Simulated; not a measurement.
# Yb2Al6Cu: properties of a relaxed candidate, part 3 of 4

Aim: for this structure of Yb2Al6Cu, see whether it has a gap, which orbitals make up the states near it and how charge is shared, tighten the relaxation, compute its phonons and repeat the electronic structure at other levels of theory.

DFT PBE, scalar-relativistic, plane waves, PAW. The steps go on from the part before.

## (4) Phonons at the zone centre

input.yaml reads:

```yaml
crystal:
  lattice:
    - [0.0, 4.387437506, 4.387437506]
    - [4.387437506, 0.0, 4.387437506]
    - [4.387437506, 4.387437506, 0.0]
  atoms:
    - { symbol: Yb, position: [0.25, 0.25, 0.25] }
    - { symbol: Yb, position: [0.75, 0.75, 0.75] }
    - { symbol: Al, position: [0.7781951622, 0.2218048378, 0.7781951622] }
    - { symbol: Al, position: [0.7781951622, 0.2218048378, 0.2218048378] }
    - { symbol: Al, position: [0.7781951622, 0.7781951622, 0.2218048378] }
    - { symbol: Al, position: [0.2218048378, 0.7781951622, 0.2218048378] }
    - { symbol: Al, position: [0.2218048378, 0.2218048378, 0.7781951622] }
    - { symbol: Al, position: [0.2218048378, 0.7781951622, 0.7781951622] }
    - { symbol: Cu, position: [0.5, 0.5, 0.5] }
basis:
  ecutwfc: 420
kpoints:
  mp_grid: { grid: [8, 8, 8] }
hamiltonian:
  xc: pbe
scf:
  occupations: { method: fermi_dirac, width: 0.15 }
output:
  eigenvalues: true
phonons:
  method: dfpt
  eigenvectors: true
```

On the command line:

```bash
$ dft run input.yaml --threads 1 --pin off --max-ram 2048MiB --backend cpu --events-out ev --progress --plain --runs-dir out
```

The program printed:

```text
Warning: RAYON_NUM_THREADS=1 ignored (pool sized by the plan → 1); use --threads N
band count auto-derived: 53 (N_el = 85.0; filled up to band 43; 52 by the electrons, moments and atoms)
zone centre: on kpoints.mp_grid the ground state, and the responses unless they are solved on pairs of k-points, stand on 150 of the mesh's 512 k-points, reduced under 2 symmetry operations, with k and −k counted as one. Each operation leaves every solved displacement unchanged or reverses it
Engine: dft, aarch64-unknown-linux-gnu
Pseudopotentials: kind: paw
Pseudopotential: Yb, paw, valence charge 24, recommended cutoff 420 eV (normal), Yb.paw
Pseudopotential: Al, paw, valence charge 3, recommended cutoff 420 eV (normal), Al.paw
Pseudopotential: Cu, paw, valence charge 19, recommended cutoff 420 eV (normal), Cu.paw
Functional definition: PBE
  parameter kappa = 0.804
  parameter beta = 0.06672455060314922
  exchange = pbe_x(kappa = kappa, mu = beta*pi^2/3)
  correlation = pbe_c(beta = beta)
Crystal: 9 atoms, lattice volume = 168.913 Å³
Basis set: ecut = 420 eV, 3287 PW (Γ), exchange–correlation on 90×90×90 points (8 copies of the dense FFT grid, shifted against one another)
Bands: 53, of which v1, the nominal top of the filled ones, is band 43 counted from 1 (42 counted from 0)
Symmetry: 48 space group operations
k-points: 150 of 512 (irreducible under 2 space group operations, time reversal used)
Non-local potential: Yb, projectors of the file, l = 0: 3, l = 1: 2, l = 2: 2, l = 3: 3
Non-local potential: Al, projectors of the file, l = 0: 2, l = 1: 2, l = 2: 1
Non-local potential: Cu, projectors of the file, l = 0: 3, l = 1: 2, l = 2: 3, l = 3: 1
PAW form: soft (Blöchl's): semilocal exchange-correlation on the pseudo side does not see the compensation charge
PAW one-centre angular grid: Yb, 590 points (default); XC on 64 Gauss nodes
PAW one-centre angular grid: Al, 110 points (default); XC on 64 Gauss nodes
PAW one-centre angular grid: Cu, 590 points (default); XC on 64 Gauss nodes
Initial density: superposition of atomic densities (neutral atoms: chi_scale 0, normalization atom), corrected by the library's trained network
Initial wavefunctions: pseudopotential atomic-orbital guess
Functional: x = pbe(κ = 0.804, μ = 0.2195149727645171), c = pbe(β = 0.06672455060314922)
SCF iter   1: F=—  HF=-37443.320393 eV  |F-HF|=—  |Δ(HF+E_count)|=         —  Δρ=4.48e-3  dr2=3.21e-2  ethr=1.77e-3  ⟨swp⟩=8.3  Hψ=37521  notcnv=0
preconditioner: auto → Kerker (q_TF=auto, 2.433 Å⁻¹)  [metal: Δε(μ)=0.031 eV  Ē_g=8.396 eV  σ=0.150 eV  W_gap=0.05  n_scr=50 (ndim 8)  ℏωp=24.4 eV  f_vac=0.000  D(μ)=5.21/eV (n_scr^D=26)]
SCF iter   2: F=—  HF=-37443.316913 eV  |F-HF|=—  |Δ(HF+E_count)|=   3.48e-3  Δρ=1.71e-3  dr2=6.33e-3  ethr=3.78e-5  ⟨swp⟩=2.0  Hψ=14910  notcnv=0
SCF iter   3: F=—  HF=-37443.316039 eV  |F-HF|=—  |Δ(HF+E_count)|=   8.74e-4  Δρ=1.10e-3  dr2=2.17e-3  ethr=7.45e-6  ⟨swp⟩=2.0  Hψ=9604  notcnv=0
SCF iter   4: F=—  HF=-37443.315686 eV  |F-HF|=—  |Δ(HF+E_count)|=   3.53e-4  Δρ=2.26e-4  dr2=9.11e-5  ethr=2.55e-6  ⟨swp⟩=2.0  Hψ=11026  notcnv=0
SCF iter   5: F=—  HF=-37443.315692 eV  |F-HF|=—  |Δ(HF+E_count)|=   6.33e-6  Δρ=1.11e-4  dr2=2.15e-5  ethr=1.07e-7  ⟨swp⟩=2.1  Hψ=13773  notcnv=0
SCF iter   6: F=—  HF=-37443.315691 eV  |F-HF|=—  |Δ(HF+E_count)|=   8.85e-7  Δρ=1.43e-5  dr2=4.65e-7  ethr=2.53e-8  ⟨swp⟩=2.1  Hψ=12684  notcnv=0
SCF iter   7: F=—  HF=-37443.315761 eV  |F-HF|=—  |Δ(HF+E_count)|=   7.01e-5  Δρ=1.66e-5  dr2=3.79e-7  ethr=5.46e-10  ⟨swp⟩=2.8  Hψ=15414  notcnv=0
SCF iter   8: F=—  HF=-37443.315761 eV  |F-HF|=—  |Δ(HF+E_count)|=   5.89e-8  Δρ=4.43e-6  dr2=2.39e-8  ethr=4.46e-10  ⟨swp⟩=2.0  Hψ=12251  notcnv=0
SCF iter   9: F=—  HF=-37443.315761 eV  |F-HF|=—  |Δ(HF+E_count)|=   6.29e-9  Δρ=1.05e-6  dr2=1.75e-9  ethr=2.82e-11  ⟨swp⟩=2.1  Hψ=14604  notcnv=0
SCF iter  10: F=—  HF=-37443.315761 eV  |F-HF|=—  |Δ(HF+E_count)|=  2.33e-10  Δρ=2.12e-7  dr2=5.27e-11  ethr=2.06e-12  ⟨swp⟩=2.0  Hψ=11662  notcnv=0
SCF iter  11: F=—  HF=-37443.315761 eV  |F-HF|=—  |Δ(HF+E_count)|=  1.46e-11  Δρ=4.42e-8  dr2=3.67e-12  ethr=1.00e-12  ⟨swp⟩=7.5  Hψ=48104  notcnv=0
SCF iter  12: F=-37443.315761 eV  HF=-37443.315761 eV  |F-HF|=1.46e-11  |Δ(HF+E_count)|=    0.00e0  Δρ=3.02e-8  dr2=1.61e-12  ethr=1.00e-12  ⟨swp⟩=6.4  Hψ=38443  notcnv=0
SCF 1 converged in 12 iterations: F = -37443.315761 eV  dr2 = 1.61e-12
DFPT response loops at Γ: preconditioner auto → Kerker (q_TF=auto, 2.433 Å⁻¹) (partly filled bands, converged f_vac=0.000); β = 1.00, the filter's whole step (`scf.mixing.beta` (0.50) is not read by the response loops under this deck's `scf.mixing.preconditioner`; to damp them name `kerker` or `kerker_dos`, under which they read `scf.mixing.beta`, and type it under 1.00, their step now; both keys bind the ground state too); Broyden in place of MSR1
the run's response loops start from zero, take more passes and end by a threshold: the memory limit or budget leaves too little room for the subspace of the ground state's own states beside the solves, or none could be made (phonons.method)
```

It took 12 min on 1 thread of Arm Neoverse V1, shared host.

It was stopped at the time limit.

(Continued in part 4 of 4.)
